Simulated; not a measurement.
Input of a run:

input.yaml

```yaml
crystal:
  lattice:
    - [2.8449990154, 0.0, 0.0]
    - [-1.4224995077, 2.4638414211, 0.0]
    - [0.0, 0.0, 22.909516]
  atoms:
    - { symbol: O, position: [0.0, 0.0, 0.3273748778] }
    - { symbol: Co, position: [0.3333333333, 0.6666666667, 0.3699230486] }
    - { symbol: O, position: [0.6666666667, 0.3333333333, 0.4124712194] }
    - { symbol: Pd, position: [0.6666666667, 0.3333333333, 0.5] }
    - { symbol: O, position: [0.6666666667, 0.3333333333, 0.5875287806] }
    - { symbol: Co, position: [0.0, 0.0, 0.6300769514] }
    - { symbol: O, position: [0.3333333333, 0.6666666667, 0.6726251222] }
hamiltonian:
  xc: pbe
  pseudopotentials: { kind: paw }
kpoints:
  mp_grid: { grid: [11, 11, 1] }
scf:
  occupations: { method: fermi_dirac, width: 0.05 }
output:
  forces: true
  eigenvalues: true
efield:
  axis: 3
  dipole_correction: true
  ramp_width: 0.04
```

Potentials or basis: built-in PAW.

Run with:

```sh
$ dft run input.yaml --threads 4 --pin off --max-ram 11264MiB --backend cpu --events-out ev --progress --plain --runs-dir out
```

Task: What does it give for the largest force?

Result: 1.424 eV/Å.

Task: Estimate the work function of the lower face.

Result: 7.72 eV.

Task: What does it give for the band gap on the k mesh?

Result: None (metal or under the smearing width).

Forces in eV/Å, atoms in the order of the input:
```
O    0.000  0.000  1.306
Co   0.000  0.000 -1.424
O    0.000  0.000  0.042
Pd   0.000  0.000  0.000
O    0.000  0.000 -0.042
Co   0.000  0.000  1.424
O    0.000  0.000 -1.306
```

Caveat: the run has no spin polarisation; semilocal functionals often make such compounds metallic where correlation or magnetic order opens a gap, which also shifts bond lengths. Spin polarisation is off, so any magnetic state and its effect on volume and gap are missing.

The PBE single point behind this (7 atoms in its input) took 4 s (wall time) on 4 threads of Arm Neoverse V2, with a peak memory of 0.48 GiB. The host was shared, and the program was a development build.
